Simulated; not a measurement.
# C₆H₁₄Sn: one molecule under many settings

Aim: run C₆H₁₄Sn under a spread of inputs, and see what each costs and gives.

Method: the settings change from run to run; program: unnamed code, Gaussian basis.

### Step 1. The relaxed structure

The structure was relaxed beforehand with PBE0-D4 in a triple-zeta def2 set. Sn takes a core potential in def2 sets; no spin-orbit term is included.

SMILES `C[CH](C)[Sn][CH](C)C`, 21 atoms, charge 0, spin multiplicity 1.

Atoms are counted from 1 here; the program's logs count them from 0.

Bond lengths: C1–C2 1.526 Å, C1–H8 1.096 Å, C1–H9 1.098 Å, C1–H10 1.095 Å, C2–C3 1.517 Å, C2–Sn4 2.223 Å, C2–H11 1.097 Å, C3–H12 1.094 Å, C3–H13 1.098 Å, C3–H14 1.094 Å, Sn4–C5 2.213 Å, C5–C6 1.525 Å, C5–C7 1.519 Å, C5–H15 1.095 Å, C6–H16 1.094 Å, C6–H17 1.097 Å, C6–H18 1.098 Å, C7–H19 1.094 Å and more. Angles: C2–C1–H8 111.9°, C2–C1–H9 111.2°, C2–C1–H10 112.5°, H8–C1–H9 106.5°, H8–C1–H10 107.4°, H9–C1–H10 107.0°, C1–C2–C3 111.7°, C1–C2–Sn4 107.0°, C1–C2–H11 107.8°, C3–C2–Sn4 116.7°, C3–C2–H11 109.0°, Sn4–C2–H11 104.0°, C2–C3–H12 111.7°, C2–C3–H13 111.3°, C2–C3–H14 112.4°, H12–C3–H13 106.8°, H12–C3–H14 107.2°, H13–C3–H14 107.1° and more.

### Step 2. wB97X-V/def2-TZVPP

Options: high accuracy.

The input, in.yaml:

```yaml
crystal:
  periodic: [false, false, false]
  atoms:
    - {symbol: C, position_ang: [-0.458061, -2.518904, 0.703743]}
    - {symbol: C, position_ang: [-0.977096, -1.176308, 1.211619]}
    - {symbol: C, position_ang: [-2.056737, -0.613792, 0.305935]}
    - {symbol: Sn, position_ang: [0.796832, 0.113314, 1.572669]}
    - {symbol: C, position_ang: [0.672484, 1.330018, -0.271940]}
    - {symbol: C, position_ang: [1.205101, 0.457457, -1.403960]}
    - {symbol: C, position_ang: [1.451693, 2.629165, -0.158722]}
    - {symbol: H, position_ang: [-0.001837, -2.431109, -0.288442]}
    - {symbol: H, position_ang: [-1.272262, -3.248768, 0.609102]}
    - {symbol: H, position_ang: [0.291009, -2.958911, 1.370465]}
    - {symbol: H, position_ang: [-1.397098, -1.336377, 2.212429]}
    - {symbol: H, position_ang: [-1.682331, -0.434760, -0.706299]}
    - {symbol: H, position_ang: [-2.902011, -1.309131, 0.213950]}
    - {symbol: H, position_ang: [-2.458606, 0.334222, 0.674779]}
    - {symbol: H, position_ang: [-0.383036, 1.550133, -0.462664]}
    - {symbol: H, position_ang: [0.593645, -0.434385, -1.569614]}
    - {symbol: H, position_ang: [2.232990, 0.122791, -1.215857]}
    - {symbol: H, position_ang: [1.232126, 1.010477, -2.352093]}
    - {symbol: H, position_ang: [1.056335, 3.282995, 0.624067]}
    - {symbol: H, position_ang: [1.426610, 3.195694, -1.099096]}
    - {symbol: H, position_ang: [2.505753, 2.446778, 0.076628]}
basis:
  gaussian: {orbitals: def2-TZVPP}
hamiltonian: {xc: {name: wB97X-V}}
accuracy: high
output: {forces: true}
```

Launch:

```bash
$ dft run in.yaml --threads 2 --pin off --events-out ev --progress --plain --max-ram 32768MiB --backend cuda --devices 0, --max-vram 18GiB
```

The program printed (excerpt; [...] marks lines left out):

```text
Functional definition: wB97X-V
  name "wB97X-V"
  cite "Mardirossian & Head-Gordon, Phys. Chem. Chem. Phys. 16, 9904 (2014) doi:10.1039/C3CP54374A"
  cite "Becke, J. Chem. Phys. 107, 8554 (1997) doi:10.1063/1.475007"
  cite "Vydrov & Van Voorhis, J. Chem. Phys. 133, 244103 (2010) doi:10.1063/1.3521275"
[...]
      + integral(e_c_pw_opposite_spin*poly(b97_u_opposite, cos0, cos1)) + vv10(b, c)
8126 factors; integrals over basis functions are off by at most 1.5e-7 eV
829 factors; integrals over basis functions are off by at most 2.4e-9 eV
[...]
mean field -12281.70358985 eV, -451.3442820895 hartree, gradient 7.6e-8 eV, S^2 0.000000; 0 other end points of the search recorded, 0 dependent functions left out
[...]
reference -12281.70358959 eV, -451.3442820797 hartree; 36, 36 occupied and 396, 396 virtual orbitals, 8126 factors
Total energy: -12281.70358959 eV, -451.3442820797 hartree
Atom 0 at    -0.458061    -2.518904     0.703743 Å, force     0.011759    -0.207386    -0.066855 eV/Å
Atom 1 at    -0.977096    -1.176308     1.211619 Å, force     0.284325     0.231126     0.254310 eV/Å
Atom 2 at    -2.056737    -0.613792     0.305935 Å, force    -0.186048     0.041552    -0.134957 eV/Å
Atom 3 at     0.796832     0.113314     1.572669 Å, force    -0.115959     0.004388    -0.135958 eV/Å
Atom 4 at     0.672484     1.330018    -0.271940 Å, force    -0.188601    -0.191182     0.337754 eV/Å
Atom 5 at     1.205101     0.457457    -1.403960 Å, force     0.065557    -0.067671    -0.199559 eV/Å
Atom 6 at     1.451693     2.629165    -0.158722 Å, force     0.106744     0.196092    -0.027766 eV/Å
Atom 7 at    -0.001837    -2.431109    -0.288442 Å, force     0.017438     0.007551    -0.035553 eV/Å
Atom 8 at    -1.272262    -3.248768     0.609102 Å, force    -0.005533    -0.009799    -0.002095 eV/Å
Atom 9 at     0.291009    -2.958911     1.370465 Å, force     0.020699    -0.009700     0.021268 eV/Å
Atom 10 at    -1.397098    -1.336377     2.212429 Å, force    -0.033698    -0.023077     0.011951 eV/Å
Atom 11 at    -1.682331    -0.434760    -0.706299 Å, force     0.016987     0.005644    -0.033757 eV/Å
Atom 12 at    -2.902011    -1.309131     0.213950 Å, force    -0.008216    -0.011548     0.003125 eV/Å
Atom 13 at    -2.458606     0.334222     0.674779 Å, force    -0.008791     0.034726     0.012891 eV/Å
Atom 14 at    -0.383036     1.550133    -0.462664 Å, force    -0.014361     0.027189    -0.030812 eV/Å
Atom 15 at     0.593645    -0.434385    -1.569614 Å, force    -0.020454    -0.031127    -0.001249 eV/Å
Atom 16 at     2.232990     0.122791    -1.215857 Å, force     0.036680    -0.010836     0.015690 eV/Å
Atom 17 at     1.232126     1.010477    -2.352093 Å, force    -0.000160     0.001132    -0.010909 eV/Å
Atom 18 at     1.056335     3.282995     0.624067 Å, force    -0.013143     0.017286     0.025761 eV/Å
Atom 19 at     1.426610     3.195694    -1.099096 Å, force     0.000647     0.007351    -0.011241 eV/Å
Atom 20 at     2.505753     2.446778     0.076628 Å, force     0.034126    -0.011711     0.007961 eV/Å
Dipole moment:    -0.115428     0.006824    -0.042695 e Å
```

Wall time 27 s (1 × H100 (card shared with other runs) with 2 threads of AMD EPYC 7R13, shared host); peak host memory 2.1 GiB.

Largest force 0.446 eV/Å, dipole 0.59 D.

### Step 3. B2PLYP/def2-SVPD

Set apart from the defaults: finite nuclei, a point charge of -1.00 e beside it.

Edit in.yaml of step 2 so:

```diff
@@ -25,5 +25,4 @@
 basis:
-  gaussian: {orbitals: def2-TZVPP}
-hamiltonian: {xc: {name: wB97X-V}}
-accuracy: high
+  gaussian: {orbitals: def2-SVPD, nuclear_model: gaussian, point_charges: [{charge: -1.00, position_ang: [5.064, 0.074, -0.437]}]}
+hamiltonian: {xc: {name: B2PLYP}}
 output: {forces: true}
```

Launch:

```bash
$ dft run in.yaml --threads 2 --pin off --events-out ev --progress --plain --max-ram 32768MiB --backend cpu
```

The program printed (excerpt; [...] marks lines left out):

```text
Functional definition: B2PLYP
  name "B2PLYP"
  cite "Grimme, J. Chem. Phys. 124, 034108 (2006) doi:10.1063/1.2148954"
  cite "Becke, Phys. Rev. A 38, 3098 (1988) doi:10.1103/PhysRevA.38.3098"
  cite "Lee, Yang & Parr, Phys. Rev. B 37, 785 (1988) doi:10.1103/PhysRevB.37.785"
[...]
2744 factors; integrals over basis functions are off by at most 1.1e-3 eV
[...]
mean field -12252.96005362 eV, -450.2879766158 hartree, gradient 2.2e-6 eV, S^2 0.000000; 0 other end points of the search recorded, 0 dependent functions left out
10 core orbitals not correlated: weight in the atoms' cores, before any rotation towards them, 1.000 or more for the frozen orbitals, at most 0.000 for the correlated occupied ones
reference -12252.96028474 eV, -450.2879851095 hartree; 26, 26 occupied and 228, 228 virtual orbitals, 2744 factors
second order -34.35742113 eV of doubles, -0.00000000 eV of singles
[...]
Atom 11 at    -1.682331    -0.434760    -0.706299 Å, force     0.079703     0.035161    -0.166095 eV/Å
Atom 12 at    -2.902011    -1.309131     0.213950 Å, force    -0.218174    -0.147644    -0.034937 eV/Å
Atom 13 at    -2.458606     0.334222     0.674779 Å, force    -0.078093     0.208618     0.075713 eV/Å
Atom 14 at    -0.383036     1.550133    -0.462664 Å, force    -0.284859     0.079029    -0.011136 eV/Å
Atom 15 at     0.593645    -0.434385    -1.569614 Å, force    -0.179926    -0.178116    -0.045656 eV/Å
Atom 16 at     2.232990     0.122791    -1.215857 Å, force     0.263507     0.010197     0.030435 eV/Å
Atom 17 at     1.232126     1.010477    -2.352093 Å, force    -0.023930     0.122007    -0.181657 eV/Å
Atom 18 at     1.056335     3.282995     0.624067 Å, force    -0.139422     0.156049     0.176580 eV/Å
Atom 19 at     1.426610     3.195694    -1.099096 Å, force    -0.020118     0.088145    -0.195723 eV/Å
Atom 20 at     2.505753     2.446778     0.076628 Å, force     0.164693    -0.087222    -0.035486 eV/Å
Dipole moment:     0.471892     0.015891    -0.169042 e Å
```

Run time: 59 s. Hardware: 2 threads of AMD EPYC 7R13, shared host; peak memory 1.4 GiB.

Largest force 0.769 eV/Å, dipole 2.41 D.

### Step 4. revPBE0/def2-SVPD

This run has coordinates scaled by 1.25, D3(BJ) with three-body dispersion.

The input, in.yaml:

```yaml
crystal:
  periodic: [false, false, false]
  atoms:
    - {symbol: C, position_ang: [-0.572576, -3.148630, 0.879679]}
    - {symbol: C, position_ang: [-1.221370, -1.470385, 1.514524]}
    - {symbol: C, position_ang: [-2.570921, -0.767240, 0.382418]}
    - {symbol: Sn, position_ang: [0.996040, 0.141643, 1.965836]}
    - {symbol: C, position_ang: [0.840605, 1.662522, -0.339924]}
    - {symbol: C, position_ang: [1.506376, 0.571821, -1.754950]}
    - {symbol: C, position_ang: [1.814617, 3.286456, -0.198403]}
    - {symbol: H, position_ang: [-0.002297, -3.038887, -0.360553]}
    - {symbol: H, position_ang: [-1.590327, -4.060960, 0.761377]}
    - {symbol: H, position_ang: [0.363761, -3.698638, 1.713081]}
    - {symbol: H, position_ang: [-1.746373, -1.670472, 2.765537]}
    - {symbol: H, position_ang: [-2.102914, -0.543450, -0.882874]}
    - {symbol: H, position_ang: [-3.627514, -1.636414, 0.267438]}
    - {symbol: H, position_ang: [-3.073258, 0.417777, 0.843473]}
    - {symbol: H, position_ang: [-0.478795, 1.937666, -0.578329]}
    - {symbol: H, position_ang: [0.742056, -0.542981, -1.962017]}
    - {symbol: H, position_ang: [2.791237, 0.153489, -1.519821]}
    - {symbol: H, position_ang: [1.540158, 1.263096, -2.940116]}
    - {symbol: H, position_ang: [1.320419, 4.103744, 0.780084]}
    - {symbol: H, position_ang: [1.783262, 3.994617, -1.373870]}
    - {symbol: H, position_ang: [3.132191, 3.058473, 0.095785]}
basis:
  gaussian: {orbitals: def2-SVPD}
hamiltonian: {xc: {name: revPBE0}, dispersion: d3bjatm}
```

The command is unchanged.

The program printed (excerpt; [...] marks lines left out):

```text
Functional definition: revPBE0
  name "revPBE0"
  cite "Zhang & Yang, Phys. Rev. Lett. 80, 890 (1998) doi:10.1103/PhysRevLett.80.890"
  cite "Adamo & Barone, J. Chem. Phys. 110, 6158 (1999) doi:10.1063/1.478522"
  cite "Perdew, Burke & Ernzerhof, Phys. Rev. Lett. 77, 3865 (1996) doi:10.1103/PhysRevLett.77.3865"
[...]
2325 factors; their error is unknown
[...]
mean field -12258.79644161 eV, -450.5024599183 hartree, gradient 4.6e-5 eV, S^2 0.000000; 0 other end points of the search recorded, 0 dependent functions left out
reference -12258.79651131 eV, -450.5024624800 hartree; 36, 36 occupied and 228, 228 virtual orbitals, 2325 factors
Total energy: -12259.84355673 eV, -450.5409406893 hartree
```

Run time: 9 s. Hardware: 2 threads of AMD EPYC 7R13, shared host.

### Step 5. r2SCAN50/STO-3G

Set apart from the defaults: multiplicity 3, D3(BJ) with three-body dispersion, the search for lower states set to light.

The input, in.yaml:

```yaml
crystal:
  periodic: [false, false, false]
  atoms:
    - {symbol: C, position_ang: [-0.458061, -2.518904, 0.703743]}
    - {symbol: C, position_ang: [-0.977096, -1.176308, 1.211619]}
    - {symbol: C, position_ang: [-2.056737, -0.613792, 0.305935]}
    - {symbol: Sn, position_ang: [0.796832, 0.113314, 1.572669]}
    - {symbol: C, position_ang: [0.672484, 1.330018, -0.271940]}
    - {symbol: C, position_ang: [1.205101, 0.457457, -1.403960]}
    - {symbol: C, position_ang: [1.451693, 2.629165, -0.158722]}
    - {symbol: H, position_ang: [-0.001837, -2.431109, -0.288442]}
    - {symbol: H, position_ang: [-1.272262, -3.248768, 0.609102]}
    - {symbol: H, position_ang: [0.291009, -2.958911, 1.370465]}
    - {symbol: H, position_ang: [-1.397098, -1.336377, 2.212429]}
    - {symbol: H, position_ang: [-1.682331, -0.434760, -0.706299]}
    - {symbol: H, position_ang: [-2.902011, -1.309131, 0.213950]}
    - {symbol: H, position_ang: [-2.458606, 0.334222, 0.674779]}
    - {symbol: H, position_ang: [-0.383036, 1.550133, -0.462664]}
    - {symbol: H, position_ang: [0.593645, -0.434385, -1.569614]}
    - {symbol: H, position_ang: [2.232990, 0.122791, -1.215857]}
    - {symbol: H, position_ang: [1.232126, 1.010477, -2.352093]}
    - {symbol: H, position_ang: [1.056335, 3.282995, 0.624067]}
    - {symbol: H, position_ang: [1.426610, 3.195694, -1.099096]}
    - {symbol: H, position_ang: [2.505753, 2.446778, 0.076628]}
basis:
  gaussian: {orbitals: STO-3G}
magnetization: {spin_polarized: true, initial_magnetization: 2}
hamiltonian: {xc: {name: r2SCAN50}, dispersion: d3bjatm}
scf: {lower_state_search: light}
```

Launched as before.

The program printed (excerpt; [...] marks lines left out):

```text
Functional definition: r2SCAN50
  name "r2SCAN50"
  cite "Bursch, Neugebauer, Ehlert & Grimme, J. Chem. Phys. 156, 134105 (2022) doi:10.1063/5.0086040"
  cite "Furness, Kaplan, Ning, Perdew & Sun, J. Phys. Chem. Lett. 11, 8208 (2020) doi:10.1021/acs.jpclett.0c02405"
  cite "Furness, Kaplan, Ning, Perdew & Sun, J. Phys. Chem. Lett. 11, 9248 (2020) doi:10.1021/acs.jpclett.0c03077"
  parent r2scan
[...]
993 factors; integrals over basis functions are off by at most 3.9e-5 eV
[...]
mean field -168704.70270983 eV, -6199.7834724318 hartree, gradient 5.3e-5 eV, S^2 2.001325; 0 other end points of the search recorded, 0 dependent functions left out
reference -168704.70271532 eV, -6199.7834726334 hartree; 51, 49 occupied and 20, 22 virtual orbitals, 993 factors
Total energy: -168704.92307064 eV, -6199.7915705420 hartree
```

It took 7 s on 2 threads of AMD EPYC 7R13, shared host.

⟨S²⟩ 2.001.

### Step 6. B3LYP5/def2-TZVPD

Edit in.yaml of step 5 so:

```diff
@@ -25,5 +25,4 @@
 basis:
-  gaussian: {orbitals: STO-3G}
-magnetization: {spin_polarized: true, initial_magnetization: 2}
-hamiltonian: {xc: {name: r2SCAN50}, dispersion: d3bjatm}
-scf: {lower_state_search: light}
+  gaussian: {orbitals: def2-TZVPD}
+hamiltonian: {xc: {name: B3LYP5}}
+output: {forces: true}
```

Launch:

```bash
$ dft run in.yaml --threads 2 --pin off --events-out ev --progress --plain --max-ram 32768MiB --backend cuda --devices 0, --max-vram 18GiB
```

The program printed (excerpt; [...] marks lines left out):

```text
Functional definition: B3LYP5
  name "B3LYP5"
  cite "Stephens, Devlin, Chabalowski & Frisch, J. Phys. Chem. 98, 11623 (1994) doi:10.1021/j100096a001"
  cite "Becke, Phys. Rev. A 38, 3098 (1988) doi:10.1103/PhysRevA.38.3098"
  cite "Lee, Yang & Parr, Phys. Rev. B 37, 785 (1988) doi:10.1103/PhysRevB.37.785"
  cite "Vosko, Wilk & Nusair, Can. J. Phys. 58, 1200 (1980) doi:10.1139/p80-159"
[...]
2222 factors; their error is unknown
[...]
mean field -12279.05072241 eV, -451.2467910091 hartree, gradient 1.3e-5 eV, S^2 0.000000; 0 other end points of the search recorded, 0 dependent functions left out
[...]
reference -12279.05108030 eV, -451.2468041612 hartree; 36, 36 occupied and 368, 368 virtual orbitals, 2222 factors
Total energy: -12279.05108030 eV, -451.2468041612 hartree
Atom 0 at    -0.458061    -2.518904     0.703743 Å, force     0.065597    -0.226158    -0.061576 eV/Å
[...]
Atom 11 at    -1.682331    -0.434760    -0.706299 Å, force    -0.041424    -0.005890     0.021734 eV/Å
Atom 12 at    -2.902011    -1.309131     0.213950 Å, force    -0.011268     0.012187    -0.005962 eV/Å
Atom 13 at    -2.458606     0.334222     0.674779 Å, force    -0.014345    -0.012494    -0.008387 eV/Å
Atom 14 at    -0.383036     1.550133    -0.462664 Å, force     0.047592     0.010539     0.001678 eV/Å
Atom 15 at     0.593645    -0.434385    -1.569614 Å, force     0.033306     0.026312    -0.021339 eV/Å
Atom 16 at     2.232990     0.122791    -1.215857 Å, force    -0.008595    -0.000408    -0.019314 eV/Å
Atom 17 at     1.232126     1.010477    -2.352093 Å, force     0.005790    -0.013926    -0.011125 eV/Å
Atom 18 at     1.056335     3.282995     0.624067 Å, force     0.009122     0.008847    -0.010548 eV/Å
Atom 19 at     1.426610     3.195694    -1.099096 Å, force     0.008664     0.017489     0.009577 eV/Å
Atom 20 at     2.505753     2.446778     0.076628 Å, force    -0.007280     0.022277    -0.005829 eV/Å
Dipole moment:    -0.106474     0.005579    -0.025697 e Å
```

Run time: 9 s. Hardware: 1 × H100 (card shared with other runs) with 2 threads of AMD EPYC 7R13, shared host.

Largest force 0.414 eV/Å, dipole 0.53 D.

### Step 7. r2SCAN50/def2-mTZVP

Options: multiplicity 3.

Edit in.yaml of step 6 so:

```diff
@@ -25,4 +25,5 @@
 basis:
-  gaussian: {orbitals: def2-TZVPD}
-hamiltonian: {xc: {name: B3LYP5}}
+  gaussian: {orbitals: def2-mTZVP}
+magnetization: {spin_polarized: true, initial_magnetization: 2}
+hamiltonian: {xc: {name: r2SCAN50}}
 output: {forces: true}
```

Launch:

```bash
$ dft run in.yaml --threads 2 --pin off --events-out ev --progress --plain --max-ram 32768MiB --backend cpu
```

The program printed (excerpt; [...] marks lines left out):

```text
Functional definition: r2SCAN50
  name "r2SCAN50"
  cite "Bursch, Neugebauer, Ehlert & Grimme, J. Chem. Phys. 156, 134105 (2022) doi:10.1063/5.0086040"
  cite "Furness, Kaplan, Ning, Perdew & Sun, J. Phys. Chem. Lett. 11, 8208 (2020) doi:10.1021/acs.jpclett.0c02405"
  cite "Furness, Kaplan, Ning, Perdew & Sun, J. Phys. Chem. Lett. 11, 9248 (2020) doi:10.1021/acs.jpclett.0c03077"
  parent r2scan
[...]
1998 factors; integrals over basis functions are off by at most 1.0e-3 eV
[...]
mean field -12277.53379738 eV, -451.1910450424 hartree, gradient 2.2e-5 eV, S^2 2.007701; 2 other end points of the search recorded, 0 dependent functions left out
[...]
reference -12277.53381053 eV, -451.1910455256 hartree; 37, 35 occupied and 155, 157 virtual orbitals, 1998 factors
Total energy: -12277.53381053 eV, -451.1910455256 hartree
[...]
Atom 11 at    -1.682331    -0.434760    -0.706299 Å, force    -0.115638    -0.081127     0.286446 eV/Å
Atom 12 at    -2.902011    -1.309131     0.213950 Å, force     0.381030     0.115992     0.135996 eV/Å
Atom 13 at    -2.458606     0.334222     0.674779 Å, force     0.133835    -0.291097    -0.084757 eV/Å
Atom 14 at    -0.383036     1.550133    -0.462664 Å, force     0.278720    -0.182403     0.425725 eV/Å
Atom 15 at     0.593645    -0.434385    -1.569614 Å, force     0.208932     0.279508     0.095780 eV/Å
Atom 16 at     2.232990     0.122791    -1.215857 Å, force    -0.431206     0.141756    -0.024722 eV/Å
Atom 17 at     1.232126     1.010477    -2.352093 Å, force    -0.124931    -0.070522     0.252345 eV/Å
Atom 18 at     1.056335     3.282995     0.624067 Å, force     0.089016    -0.252969    -0.249252 eV/Å
Atom 19 at     1.426610     3.195694    -1.099096 Å, force    -0.015303    -0.210966     0.246293 eV/Å
Atom 20 at     2.505753     2.446778     0.076628 Å, force    -0.338548     0.034414    -0.124212 eV/Å
Dipole moment:    -0.061467    -0.026545    -0.087580 e Å
```

Run time: 31 s. Hardware: 2 threads of AMD EPYC 7R13, shared host.

Largest force 1.414 eV/Å, dipole 0.53 D, ⟨S²⟩ 2.008.

### Step 8. SVWN5/def2-TZVPP

Edit in.yaml of step 7 so:

```diff
@@ -25,5 +25,4 @@
 basis:
-  gaussian: {orbitals: def2-mTZVP}
-magnetization: {spin_polarized: true, initial_magnetization: 2}
-hamiltonian: {xc: {name: r2SCAN50}}
+  gaussian: {orbitals: def2-TZVPP}
+hamiltonian: {xc: {name: SVWN5}}
 output: {forces: true}
```

Launch:

```bash
$ dft run in.yaml --threads 2 --pin off --events-out ev --progress --plain --max-ram 32768MiB --backend cuda --devices 0, --max-vram 18GiB
```

The program printed (excerpt; [...] marks lines left out):

```text
Functional definition: SVWN5
  name "SVWN5"
  cite "Dirac, Proc. Camb. Phil. Soc. 26, 376 (1930) doi:10.1017/S0305004100016108"
  cite "Slater, Phys. Rev. 81, 385 (1951) doi:10.1103/PhysRev.81.385"
  cite "Vosko, Wilk & Nusair, Can. J. Phys. 58, 1200 (1980) doi:10.1139/p80-159"
[...]
2294 factors; their error is unknown
[...]
mean field -12213.63663635 eV, -448.8428676858 hartree, gradient 1.1e-5 eV, S^2 0.000000; 0 other end points of the search recorded, 0 dependent functions left out
[...]
reference -12213.63669298 eV, -448.8428697668 hartree; 36, 36 occupied and 396, 396 virtual orbitals, 2294 factors
Total energy: -12213.63669298 eV, -448.8428697668 hartree
Atom 0 at    -0.458061    -2.518904     0.703743 Å, force    -0.103257     0.566597     0.215422 eV/Å
Atom 1 at    -0.977096    -1.176308     1.211619 Å, force    -0.035011    -0.047919    -0.474552 eV/Å
[...]
Atom 11 at    -1.682331    -0.434760    -0.706299 Å, force     0.153645     0.060467    -0.305268 eV/Å
Atom 12 at    -2.902011    -1.309131     0.213950 Å, force    -0.200078    -0.192943    -0.026842 eV/Å
Atom 13 at    -2.458606     0.334222     0.674779 Å, force    -0.096545     0.242519     0.082608 eV/Å
Atom 14 at    -0.383036     1.550133    -0.462664 Å, force    -0.321515     0.013268    -0.022992 eV/Å
Atom 15 at     0.593645    -0.434385    -1.569614 Å, force    -0.199941    -0.278701    -0.034413 eV/Å
Atom 16 at     2.232990     0.122791    -1.215857 Å, force     0.267311    -0.076042     0.056956 eV/Å
Atom 17 at     1.232126     1.010477    -2.352093 Å, force     0.005855     0.174620    -0.231584 eV/Å
Atom 18 at     1.056335     3.282995     0.624067 Å, force    -0.088714     0.159933     0.192353 eV/Å
Atom 19 at     1.426610     3.195694    -1.099096 Å, force    -0.011782     0.122935    -0.255193 eV/Å
Atom 20 at     2.505753     2.446778     0.076628 Å, force     0.269702    -0.065996     0.061652 eV/Å
Dipole moment:    -0.126275    -0.002060    -0.053763 e Å
```

Run time: 8 s. Hardware: 1 × H100 (card shared with other runs) with 2 threads of AMD EPYC 7R13, shared host.

Largest force 0.638 eV/Å, dipole 0.66 D.

[end of part 1 of 2]
